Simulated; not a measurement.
# SiGe2: what a guessed cell relaxes into, part 2 of 3

Aim: relax a trial structure of SiGe2 and see where it ends.

DFT PBE, scalar-relativistic, plane waves, PAW.

## Step 3: Final relaxation

input.yaml reads:

```yaml
crystal:
  lattice:
    - [2.88118548, 0.0, 0.0]
    - [-1.44059274, 2.49517982, 0.0]
    - [0.0, 0.0, 14.9573544]
  atoms:
    - { symbol: Si, position: [0.66666667, 0.33333333, 0.25] }
    - { symbol: Si, position: [0.33333333, 0.66666667, 0.75] }
    - { symbol: Ge, position: [0.66666667, 0.33333333, 0.91666667] }
    - { symbol: Ge, position: [0.66666667, 0.33333333, 0.58333333] }
    - { symbol: Ge, position: [0.33333333, 0.66666667, 0.08333333] }
    - { symbol: Ge, position: [0.33333333, 0.66666667, 0.41666667] }
basis:
  ecutwfc: 420
kpoints:
  mp_grid: { grid: [12, 12, 4] }
hamiltonian:
  xc: pbe
scf:
  occupations: { method: gaussian, width: 0.1 }
output:
  forces: true
  stress: true
  eigenvalues: true
  write_density: true
  write_potential: true
  elf: true
  volumetric_format: npy
relax:
  adjacent_minimum: "off"
  f_tol: 0.01
  max_steps: 80
  cell: { stress_tol: 0.05 }
```

Run with:

```
$ dft run input.yaml --threads 1 --pin off --max-ram 2560MiB --backend cpu --events-out ev --progress --plain --runs-dir out
```

The program printed:

```text
Warning: RAYON_NUM_THREADS=1 ignored (pool sized by the plan → 1); use --threads N
Engine: dft, x86_64-unknown-linux-gnu
Pseudopotentials: kind: paw
Pseudopotential: Si, paw, valence charge 4, recommended cutoff 420 eV (normal), Si.paw
Pseudopotential: Ge, paw, valence charge 14, recommended cutoff 420 eV (normal), Ge.paw
Functional definition: PBE
  parameter kappa = 0.804
  parameter beta = 0.06672455060314922
  exchange = pbe_x(kappa = kappa, mu = beta*pi^2/3)
  correlation = pbe_c(beta = beta)
Crystal: 6 atoms, lattice volume = 107.530 Å³
Basis set: ecut = 420 eV, 2101 PW (Γ), exchange–correlation on 40×40×200 points (8 copies of the dense FFT grid, shifted against one another)
Bands: 39, of which v1, the nominal top of the filled ones, is band 32 counted from 1 (31 counted from 0)
Symmetry: 24 space group operations
Space group: P63/mmc (ITA 194), of the structure as read, at distance tolerance 4.8e-5 Å
k-points: 57 of 576
Non-local potential: Si, projectors of the file, l = 0: 2, l = 1: 2, l = 2: 2
Non-local potential: Ge, projectors of the file, l = 0: 2, l = 1: 2, l = 2: 3, l = 3: 1
PAW form: soft (Blöchl's): semilocal exchange-correlation on the pseudo side does not see the compensation charge
PAW one-centre angular grid: Si, 110 points (default); XC on 64 Gauss nodes
PAW one-centre angular grid: Ge, 590 points (default); XC on 64 Gauss nodes
Initial density: superposition of atomic densities (neutral atoms: chi_scale 0, normalization atom), corrected by the library's trained network
Initial wavefunctions: pseudopotential atomic-orbital guess
Functional: x = pbe(κ = 0.804, μ = 0.2195149727645171), c = pbe(β = 0.06672455060314922)
SCF iter   1: F=—  HF=-18448.751669 eV  |F-HF|=—  |Δ(HF+E_count)|=         —  Δρ=1.86e-3  dr2=8.75e-3  ethr=1.77e-3  ⟨swp⟩=5.2  Hψ=8374  notcnv=0  defer=1
preconditioner: auto → Kerker (q_TF=auto, 2.502 Å⁻¹)  [metal: Δε(μ)=0.053 eV  Ē_g=20.271 eV  σ=0.100 eV  W_gap=0.29  n_scr=10 (ndim 8)  ℏωp=28.6 eV  f_vac=0.000  D(μ)=3.83/eV (n_scr^D=18)]
SCF iter   2: F=—  HF=-18448.750439 eV  |F-HF|=—  |Δ(HF+E_count)|=   1.23e-3  Δρ=1.12e-3  dr2=3.91e-3  ethr=1.37e-5  ⟨swp⟩=1.0  Hψ=2683  notcnv=0  defer=3
SCF iter   3: F=—  HF=-18448.750456 eV  |F-HF|=—  |Δ(HF+E_count)|=   1.70e-5  Δρ=3.13e-4  dr2=1.18e-4  ethr=6.11e-6  ⟨swp⟩=2.5  Hψ=3306  notcnv=0  defer=3
SCF iter   4: F=—  HF=-18448.750360 eV  |F-HF|=—  |Δ(HF+E_count)|=   9.53e-5  Δρ=1.34e-4  dr2=2.21e-5  ethr=1.84e-7  ⟨swp⟩=2.0  Hψ=3889  notcnv=0  defer=3
SCF iter   5: F=—  HF=-18448.750396 eV  |F-HF|=—  |Δ(HF+E_count)|=   3.59e-5  Δρ=4.09e-5  dr2=4.64e-6  ethr=3.46e-8  ⟨swp⟩=2.9  Hψ=4064  notcnv=0  defer=3
SCF iter   6: F=—  HF=-18448.750396 eV  |F-HF|=—  |Δ(HF+E_count)|=   5.79e-7  Δρ=1.11e-5  dr2=2.44e-7  ethr=7.24e-9  ⟨swp⟩=2.4  Hψ=3165  notcnv=0  defer=3
SCF iter   7: F=-18448.750396 eV  HF=-18448.750396 eV  |F-HF|=2.88e-8  |Δ(HF+E_count)|=   2.34e-8  Δρ=3.27e-6  dr2=2.94e-8  ethr=1.56e-10  ⟨swp⟩=10.1  Hψ=12987  notcnv=0
SCF 1 converged in 7 iterations: F = -18448.750396 eV  dr2 = 2.94e-8
relax step   1: F+E_penalty+E_count = -18448.75039572 eV  Δ(F+E_penalty+E_count) = +0.000e0 eV  max|allowed force component| = 3.593e-1 eV/Å  Δτ_max = 0.0000 Å  P = +0.171 GPa  Ω = 107.530 Å³  (7 SCF iters, dr2 threshold 1.00e-7 eV, accepted)
Crystal: 6 atoms, lattice volume = 108.120 Å³
Basis set: ecut = 420 eV, 2115 PW (Γ), exchange–correlation on 40×40×200 points (8 copies of the dense FFT grid, shifted against one another)
Initial density: handed on by an earlier stage of this run
Initial wavefunctions: those handed on with the density
iter 1 solved again at ethr=1.67e-4 eV; its pass at ethr=3.10e-3 eV (dr2=1.07e-1 eV) is discarded
SCF iter   1: F=—  HF=-18448.831361 eV  |F-HF|=—  |Δ(HF+E_count)|=         —  Δρ=5.44e-3  dr2=1.05e-1  ethr=1.67e-4  ⟨swp⟩=1.1  Hψ=10038  notcnv=0
preconditioner: auto → Kerker (q_TF=auto, 2.500 Å⁻¹)  [metal: Δε(μ)=0.052 eV  Ē_g=20.261 eV  σ=0.100 eV  W_gap=0.28  n_scr=10 (ndim 8)  ℏωp=28.6 eV  f_vac=0.000  D(μ)=4.14/eV (n_scr^D=30)]
SCF iter   2: F=—  HF=-18448.823779 eV  |F-HF|=—  |Δ(HF+E_count)|=   7.58e-3  Δρ=3.28e-3  dr2=4.12e-2  ethr=1.64e-4  ⟨swp⟩=1.0  Hψ=2224  notcnv=0
SCF iter   3: F=—  HF=-18448.819016 eV  |F-HF|=—  |Δ(HF+E_count)|=   4.76e-3  Δρ=6.22e-4  dr2=7.86e-4  ethr=6.44e-5  ⟨swp⟩=1.9  Hψ=2534  notcnv=0
SCF iter   4: F=—  HF=-18448.818949 eV  |F-HF|=—  |Δ(HF+E_count)|=   6.73e-5  Δρ=2.48e-4  dr2=7.22e-5  ethr=1.23e-6  ⟨swp⟩=2.0  Hψ=4012  notcnv=0
SCF iter   5: F=—  HF=-18448.818974 eV  |F-HF|=—  |Δ(HF+E_count)|=   2.54e-5  Δρ=7.82e-5  dr2=1.00e-5  ethr=1.13e-7  ⟨swp⟩=2.0  Hψ=4044  notcnv=0
SCF iter   6: F=-18448.818973 eV  HF=-18448.818973 eV  |F-HF|=9.75e-9  |Δ(HF+E_count)|=   1.02e-6  Δρ=2.17e-5  dr2=5.75e-7  ethr=9.37e-10  ⟨swp⟩=7.9  Hψ=15605  notcnv=0
SCF 2 converged in 6 iterations: F = -18448.818973 eV  dr2 = 5.75e-7
relax step   2: F+E_penalty+E_count = -18448.81897307 eV  Δ(F+E_penalty+E_count) = -6.858e-2 eV  max|allowed force component| = 2.622e-2 eV/Å  Δτ_max = 0.1280 Å  P = -0.057 GPa  Ω = 108.120 Å³  energy of the carried Pulay correction = -1.216e-4 eV  (6 SCF iters, dr2 threshold 6.00e-7 eV, accepted)
Crystal: 6 atoms, lattice volume = 107.291 Å³
iter 1 solved again at ethr=5.29e-6 eV; its pass at ethr=3.10e-3 eV (dr2=3.39e-3 eV) is discarded
SCF iter   1: F=—  HF=-18448.831501 eV  |F-HF|=—  |Δ(HF+E_count)|=         —  Δρ=6.33e-4  dr2=3.41e-3  ethr=5.29e-6  ⟨swp⟩=1.4  Hψ=10226  notcnv=0
preconditioner: auto → Kerker (q_TF=auto, 2.503 Å⁻¹)  [metal: Δε(μ)=0.023 eV  Ē_g=20.284 eV  σ=0.100 eV  W_gap=0.13  n_scr=10 (ndim 8)  ℏωp=28.7 eV  f_vac=0.000  D(μ)=4.20/eV (n_scr^D=42)]
SCF iter   2: F=—  HF=-18448.831216 eV  |F-HF|=—  |Δ(HF+E_count)|=   2.85e-4  Δρ=3.68e-4  dr2=1.10e-3  ethr=5.29e-6  ⟨swp⟩=1.2  Hψ=2236  notcnv=0
SCF iter   3: F=—  HF=-18448.831077 eV  |F-HF|=—  |Δ(HF+E_count)|=   1.39e-4  Δρ=9.70e-5  dr2=2.31e-5  ethr=1.72e-6  ⟨swp⟩=1.9  Hψ=2514  notcnv=0
SCF iter   4: F=—  HF=-18448.831156 eV  |F-HF|=—  |Δ(HF+E_count)|=   7.89e-5  Δρ=4.37e-5  dr2=3.18e-6  ethr=3.61e-8  ⟨swp⟩=2.0  Hψ=3986  notcnv=0
SCF iter   5: F=-18448.831155 eV  HF=-18448.831155 eV  |F-HF|=9.95e-8  |Δ(HF+E_count)|=   9.50e-7  Δρ=1.21e-5  dr2=2.28e-7  ethr=9.37e-10  ⟨swp⟩=10.5  Hψ=15337  notcnv=0
the search or the solves at the SCF's close seem to have found levels that the self-consistency loop had missed (the run counts 1). By its estimate they hold under 1e-12 electrons; where the run keeps them, the occupations were computed again with them
SCF 3 converged in 5 iterations: F = -18448.831155 eV  dr2 = 2.28e-7
  Residual-converged pass: ⟨swp⟩=1.0  Hψ=2452  notcnv=0  max |occ|·‖R‖ = 7.0e-9 eV (tolerance 1.0e-8 eV)  dr2=2.28e-7  dr2_onsite=1.55e-8  max |Δocc| = 2.7e-10
relax step   3: F+E_penalty+E_count = -18448.83115498 eV  Δ(F+E_penalty+E_count) = -1.218e-2 eV  max|allowed force component| = 2.254e-2 eV/Å  Δτ_max = 0.0038 Å  P = +0.380 GPa  Ω = 107.291 Å³  energy of the carried Pulay correction = +4.932e-5 eV  (5 SCF iters, dr2 threshold 6.00e-7 eV, accepted)
[... from here on, the SCF cycles and remarks between the steps are left out ...]
relax step   4: F+E_penalty+E_count = -18448.86310688 eV  Δ(F+E_penalty+E_count) = -3.195e-2 eV  max|allowed force component| = 6.318e-3 eV/Å  Δτ_max = 0.0172 Å  P = +1.011 GPa  Ω = 106.352 Å³  energy of the carried Pulay correction = +2.446e-4 eV  (6 SCF iters, dr2 threshold 6.00e-7 eV, accepted)
relax step   5: F+E_penalty+E_count = -18448.90265686 eV  Δ(F+E_penalty+E_count) = -3.955e-2 eV  max|allowed force component| = 5.133e-4 eV/Å  Δτ_max = 0.0107 Å  P = +1.082 GPa  Ω = 106.282 Å³  energy of the carried Pulay correction = +2.593e-4 eV  (5 SCF iters, dr2 threshold 6.00e-7 eV, accepted)
relax step   6: F+E_penalty+E_count = -18448.80814534 eV  Δ(F+E_penalty+E_count) = +9.451e-2 eV  max|allowed force component| = 2.538e-1 eV/Å  Δτ_max = 0.0263 Å  P = -0.392 GPa  Ω = 109.637 Å³  energy of the carried Pulay correction = -4.311e-4 eV  (7 SCF iters, dr2 threshold 6.00e-7 eV, rejected (line search))
relax step   7: F+E_penalty+E_count = -18448.92718316 eV  Δ(F+E_penalty+E_count) = -2.453e-2 eV  max|allowed force component| = 1.316e-3 eV/Å  Δτ_max = 0.0176 Å  P = -1.359 GPa  Ω = 109.740 Å³  energy of the carried Pulay correction = -4.520e-4 eV  (9 SCF iters, accepted)
relax step   8: F+E_penalty+E_count = -18448.92349031 eV  Δ(F+E_penalty+E_count) = +3.693e-3 eV  max|allowed force component| = 1.119e-1 eV/Å  Δτ_max = 0.0045 Å  P = +1.081 GPa  Ω = 106.053 Å³  energy of the carried Pulay correction = +3.071e-4 eV  (5 SCF iters, dr2 threshold 6.00e-7 eV, rejected (line search))
relax step   9: F+E_penalty+E_count = -18448.93759821 eV  Δ(F+E_penalty+E_count) = -1.042e-2 eV  max|allowed force component| = 8.355e-4 eV/Å  Δτ_max = 0.0056 Å  P = -0.079 GPa  Ω = 107.597 Å³  energy of the carried Pulay correction = -1.391e-5 eV  (8 SCF iters, accepted)
relax step  10: F+E_penalty+E_count = -18448.93766034 eV  Δ(F+E_penalty+E_count) = -6.213e-5 eV  max|allowed force component| = 3.784e-4 eV/Å  Δτ_max = 0.0007 Å  P = +0.001 GPa  Ω = 107.466 Å³  energy of the carried Pulay correction = +1.308e-5 eV  (3 SCF iters, dr2 threshold 2.35e-8 eV, accepted)
Basis set: ecut = 420 eV, 2027 PW (Γ), exchange–correlation on 40×40×192 points (8 copies of the dense FFT grid, shifted against one another)
Initial wavefunctions: pseudopotential atomic-orbital guess (no wavefunctions were taken with the density)
iter 1 solved again at ethr=1.53e-7 eV; its pass at ethr=3.10e-3 eV (dr2=9.81e-5 eV) is discarded
SCF iter   1: F=—  HF=-18448.933398 eV  |F-HF|=—  |Δ(HF+E_count)|=         —  Δρ=1.03e-3  dr2=2.42e-5  ethr=1.53e-7  ⟨swp⟩=2.8  Hψ=13324  notcnv=0
preconditioner: auto → Kerker (q_TF=auto, 2.503 Å⁻¹)  [metal: Δε(μ)=0.017 eV  Ē_g=20.132 eV  σ=0.100 eV  W_gap=0.09  n_scr=28 (ndim 8)  ℏωp=28.7 eV  f_vac=0.000  D(μ)=1.70/eV (n_scr^D=6)]
SCF iter   2: F=—  HF=-18448.936868 eV  |F-HF|=—  |Δ(HF+E_count)|=   3.47e-3  Δρ=5.24e-4  dr2=6.22e-6  ethr=3.78e-8  ⟨swp⟩=1.6  Hψ=2357  notcnv=0
SCF iter   3: F=—  HF=-18448.938028 eV  |F-HF|=—  |Δ(HF+E_count)|=   1.16e-3  Δρ=1.00e-5  dr2=2.23e-8  ethr=9.73e-9  ⟨swp⟩=1.0  Hψ=2229  notcnv=0
SCF iter   4: F=—  HF=-18448.938029 eV  |F-HF|=—  |Δ(HF+E_count)|=   6.07e-7  Δρ=1.79e-6  dr2=3.22e-9  ethr=3.48e-11  ⟨swp⟩=2.0  Hψ=4049  notcnv=0
SCF iter   5: F=—  HF=-18448.938029 eV  |F-HF|=—  |Δ(HF+E_count)|=  6.91e-11  Δρ=7.21e-7  dr2=8.68e-10  ethr=5.03e-12  ⟨swp⟩=2.0  Hψ=3425  notcnv=0
SCF iter   6: F=-18448.938029 eV  HF=-18448.938029 eV  |F-HF|=2.91e-11  |Δ(HF+E_count)|=  2.15e-10  Δρ=1.43e-7  dr2=5.34e-11  ethr=1.00e-12  ⟨swp⟩=4.1  Hψ=10789  notcnv=0
SCF 11 converged in 6 iterations: F = -18448.938029 eV  dr2 = 5.34e-11
relax step  11: F+E_penalty+E_count = -18448.93802872 eV  Δ(F+E_penalty+E_count) = -3.684e-4 eV  max|allowed force component| = 3.769e-4 eV/Å  Δτ_max = 0.0000 Å  P = +0.009 GPa  Ω = 107.466 Å³  stress off target by 1.22e-2 GPa  SCF on the basis re-selected at this cell (its energy is not comparable with the rows above)  (6 SCF iters)
basis re-selected at this cell: Δ(F+E_penalty+E_count) = -3.684e-4 eV, ΔP = +0.008 GPa vs the last step (what re-selecting the basis moved, of the pressure what is left beyond the Pulay correction that the steps carried, after the strain that the cell walked since its last selection, with what the two solves' SCF thresholds leave and, on support functions, any second-order correction that the steps lacked; it is no measure of the basis error at this ecutwfc). The dense FFT grid was sized anew with the basis: this SCF ran on 20×20×96 points, the steps before it on 20×20×100, so part of this shift can come from that change (see relax.cell in the input reference). This SCF's stress stands 1.22e-2 GPa from its target on what of the cell is left free (relax.cell.stress_tol is 5.00e-2 GPa) and its largest allowed force component is 3.77e-4 eV/Å (relax.f_tol is 1.00e-2 eV/Å): within both
SCF converged after 6 iterations
Free energy (F): -18448.938029 eV
Harris-Foulkes:  -18448.938029 eV  (|F-HF|=2.91e-11)
Internal energy: -18448.929519 eV  (E = F + TS)
E sigma→0 (E₀):  -18448.933774 eV
Entropy (-TS):   -0.008509 eV (-1.418 meV/atom)
Fermi energy:    10.621768 eV
--- Per-component energies (eV) ---
  E_band       = -439.715207
  E_kinetic    = 518.766719
  E_local      = -9740.079815  (includes V_loc(G=0)·N_el)
  E_nonlocal   = 1711.797920
  E_hartree    = 4324.937624
  E_xc         = -413.150508
  E_vxc        = -351.970595  (∫ρ·V_xc dr)
  E_paw        = -9088.774694  (= ΣΔE_a)
  E_vpaw       = -1228.105857  (= ΣTr[D̂ρ^β])
  E_aug_tail   = 0.001253  (compensation charges beyond the density's cutoff)
  E_ewald      = -5762.428019
  E_smearing   = -0.008509  (= −TS)
  E_closure    = 0.000000  (closes the sum)
  Σ components = -18448.938029   (vs F -18448.938029, Δ=0.00e0)
--- Forces (eV/Å), atoms counted from 1 ---
  atom   1  Si    -0.00000000    -0.00000000    -0.00000000
  atom   2  Si     0.00000000     0.00000000     0.00000000
  atom   3  Ge     0.00000000    -0.00000000     0.00037688
  atom   4  Ge     0.00000000    -0.00000000    -0.00037688
  atom   5  Ge    -0.00000000     0.00000000    -0.00037688
  atom   6  Ge    -0.00000000     0.00000000     0.00037688
  max |Σ_I F_I| component: 1.23e-32 eV/Å
--- Stress (GPa, compression-positive) ---
        0.012197       0.000000      -0.000000
        0.000000       0.012197      -0.000000
       -0.000000      -0.000000       0.001570
  P = ⅓ Tr σ = 0.0087 GPa (0.087 kbar)
--- Band table (eV; the first three rows and the last of 57) ---
  k-point 0: bands = ["-14.1722", "-14.1705", "-14.1679", "-14.1663", "-14.1651", "-14.1651", "-14.1651", "-14.1651", "-14.1626", "-14.1626", "-14.1626", "-14.1626", "-14.1116", "-14.1116", "-14.1114", "-14.1114", "-14.0933", "-14.0933", "-14.0931", "-14.0931", "-2.7374", "-2.1304", "-1.8857", "-0.3449", "0.9231", "3.3450", "4.9888", "8.9813", "9.7271", "15.0973", "16.0927", "16.9527", "16.9527", "17.1772", "17.1772", "18.1345", "18.1345", "18.7237", "18.7237"]
  k-point 1: bands = ["-14.1720", "-14.1709", "-14.1676", "-14.1665", "-14.1651", "-14.1651", "-14.1651", "-14.1651", "-14.1626", "-14.1626", "-14.1626", "-14.1626", "-14.1115", "-14.1115", "-14.1114", "-14.1114", "-14.0932", "-14.0932", "-14.0931", "-14.0931", "-2.6926", "-2.3429", "-1.5896", "-0.6359", "1.2976", "2.8464", "5.5820", "7.9318", "10.8585", "13.9011", "16.9784", "16.9784", "17.1341", "17.1341", "17.2830", "18.2169", "18.2169", "18.6145", "18.6145"]
  k-point 2: bands = ["-14.1715", "-14.1715", "-14.1670", "-14.1670", "-14.1651", "-14.1651", "-14.1651", "-14.1651", "-14.1626", "-14.1626", "-14.1626", "-14.1626", "-14.1115", "-14.1115", "-14.1115", "-14.1115", "-14.0932", "-14.0932", "-14.0932", "-14.0932", "-2.5593", "-2.5593", "-1.1296", "-1.1296", "2.0336", "2.0336", "6.6838", "6.6838", "12.3558", "12.3558", "17.0482", "17.0482", "17.0482", "17.0482", "18.4089", "18.4089", "18.4089", "18.4089", "18.7718"]
  k-point 56: bands = ["-14.1577", "-14.1577", "-14.1481", "-14.1481", "-14.1477", "-14.1477", "-14.1255", "-14.1255", "-14.1254", "-14.1254", "-14.1228", "-14.1228", "-14.1194", "-14.1194", "-14.1162", "-14.1162", "-14.0948", "-14.0948", "-14.0939", "-14.0939", "3.8648", "3.8648", "4.3731", "4.3731", "4.9945", "4.9945", "6.4571", "6.4571", "6.8193", "6.8193", "8.0224", "8.0224", "8.7141", "8.7141", "9.4850", "9.4850", "10.6511", "10.6511", "12.9890"]
--- Relaxed structure (10 steps of the walk, 8 accepted, 1 SCFs on fresh bases) ---
  F+E_penalty+E_count = -18448.93802872 eV   max|allowed force component| = 3.769e-4 eV/Å   (the final SCF, on the basis selected at the relaxed cell)
  cell:  # Å, volume = 107.4663 Å³
    - [2.963975631919021, 0.0, 0.0]
    - [-1.4819878159595106, 2.566878193439907, 0.0]
    - [0.0, 0.0, 14.125126214957898]
  atoms:
    - { symbol: Si, position: [0.6666666666666666, 0.3333333333333333, 0.25000000000000006] }
    - { symbol: Si, position: [0.3333333333333333, 0.6666666666666666, 0.7500000000000002] }
    - { symbol: Ge, position: [0.6666666666666666, 0.3333333333333333, 0.9080932981698402] }
    - { symbol: Ge, position: [0.6666666666666666, 0.3333333333333333, 0.59190670183016] }
    - { symbol: Ge, position: [0.3333333333333333, 0.6666666666666666, 0.09190670183015989] }
    - { symbol: Ge, position: [0.3333333333333333, 0.6666666666666666, 0.40809329816984025] }
```

Wall time 5.1 min (1 thread of AMD EPYC, shared host); peak memory 0.55 GiB.

Step by step:

```csv
step,energy from step 1 (eV/cell),largest force component (eV/Å),pressure (GPa),volume (Å³)
1,0.0000,0.3593,0.17,107.53
2,-0.0686,0.0262,-0.06,108.12
3,-0.0808,0.0225,0.38,107.29
4,-0.1127,0.0063,1.01,106.35
5,-0.1523,0.0005,1.08,106.28
6,-0.0577,0.2538,-0.39,109.64
7,-0.1768,0.0013,-1.36,109.74
8,-0.1731,0.1119,1.08,106.05
9,-0.1872,0.0008,-0.08,107.60
10,-0.1873,0.0004,0.00,107.47
11,-0.1876,0.0004,0.01,107.47
```

Step 1 is the start. Step 11 repeats the geometry before it on a plane-wave basis chosen anew for that cell, so its energy need not be comparable with the rows above. Steps 6, 8 were tried and not accepted.

|  | before | after | change |
| --- | --- | --- | --- |
| a (Å) | 2.881 | 2.964 | +2.9 % |
| b (Å) | 2.881 | 2.964 | +2.9 % |
| c (Å) | 14.957 | 14.125 | -5.6 % |
| volume (Å³/atom) | 17.92 | 17.91 | -0.1 % |
| shortest distance (Å) | 2.881 | 2.813 | -2.4 % |
| space group (0.01 Å) | P6_3/mmc | P6_3/mmc | same |

Forces and stress were held to the start's 24 operations: a distortion of lower symmetry was not tested.

Density in a lattice plane of the grid's cell (edges 2.96 and 14.13 Å, at 0.333 of the third edge), which holds Si and Ge.

Values in e/Å³, 12 rows by 6 columns:
```
 0.40  0.20  0.40  5.51 47.05  5.48
 0.20  0.18  0.20  0.28  0.32  0.28
 0.31  0.35  0.31  0.21  0.15  0.21
 0.20  0.18  0.20  0.29  0.36  0.29
 0.39  0.20  0.39  5.21 43.71  5.18
 0.13  0.12  0.13  0.17  0.19  0.17
 0.38  0.54  0.39  0.20  0.15  0.20
 0.20  0.19  0.20  0.24  0.27  0.24
 0.31  0.21  0.31  0.27  0.06  0.27
 0.20  0.19  0.20  0.24  0.28  0.24
 0.38  0.55  0.40  0.21  0.17  0.21
 0.13  0.12  0.13  0.17  0.24  0.17
```
Columns run along the first of these edges and rows up along the second, over one cell in 6 and 12 even steps from the bottom left corner. Atoms in the plane (fractional): Si at (0.67, 0.25), Ge at (0.67, 0.91), Ge at (0.67, 0.59).

ELF in the same plane.

Values, 12 rows by 6 columns:
```
0.42 0.36 0.42 0.16 0.03 0.16
0.38 0.34 0.38 0.41 0.39 0.41
0.70 0.72 0.70 0.42 0.25 0.42
0.38 0.34 0.38 0.41 0.39 0.40
0.42 0.36 0.42 0.17 0.03 0.17
0.25 0.23 0.25 0.34 0.40 0.34
0.42 0.42 0.42 0.35 0.23 0.35
0.38 0.34 0.38 0.51 0.59 0.51
0.70 0.44 0.70 0.51 0.74 0.51
0.38 0.33 0.38 0.52 0.59 0.52
0.42 0.42 0.42 0.36 0.23 0.36
0.24 0.22 0.24 0.34 0.41 0.34
```
Columns run along the first of these edges and rows up along the second, over one cell in 6 and 12 even steps from the bottom left corner. Atoms in the plane (fractional): Si at (0.67, 0.25), Ge at (0.67, 0.91), Ge at (0.67, 0.59).

Both are smooth fields of the valence electrons: close to the nuclei they are not physical.

Maxima of ELF outside the ion cores: 0.75 in the shell around Si, 0.9 Å from Si; 0.46 on the Ge–Ge line, 1.1 Å from Ge.

[end of part 2 of 3]
